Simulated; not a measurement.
AlCo2Si2, 5 atoms in the cell. The structure is trigonal, space group P-3m1 (No. 164). The conventional cell has a = 3.889 Å, b = 3.889 Å, c = 4.588 Å, α = 90.00°, β = 90.00°, γ = 120.00°. Around Co (site symmetry 3m) lie 5 Si at 2.25 to 2.40 Å and 3 Al at 2.37 Å. Around Si (site symmetry 3m) lie 5 Co at 2.25 to 2.40 Å. Al (site symmetry -3m) has 6 Co at 2.37 Å as nearest neighbours. The cell comes from a database or a generator and needn't be the stable form of this composition.

* Program: an electronic-structure code
* Task: single point
* Functional: PBEsol
* Potentials or basis: built-in PAW
* Cutoff: 420 eV (not typed: the program's choice for these potentials)
* k mesh: 8 × 8 × 6
* Occupations: fermi-dirac, width 0.05 eV
* Spin: collinear spin, ferrimagnetic start
* Starting moments: [2.0, -1.0, 0.0, 0.0, 0.0] μB

Potentials or basis: built-in PAW.

Command:

```console
$ dft run input.yaml --threads 2 --pin off --max-ram 5632MiB --backend cpu --events-out ev --progress --plain --runs-dir out
```

Hardware: 2 threads of Arm Neoverse V2, with other jobs on the host.

Task: How long does it take, and how much memory?

Result: Wall time 37 s on 2 threads of Arm Neoverse V2, with other jobs on the host, peak memory 0.45 GiB. Counts: scf iterations 14, plane waves 1179, k points 50, bands 29.
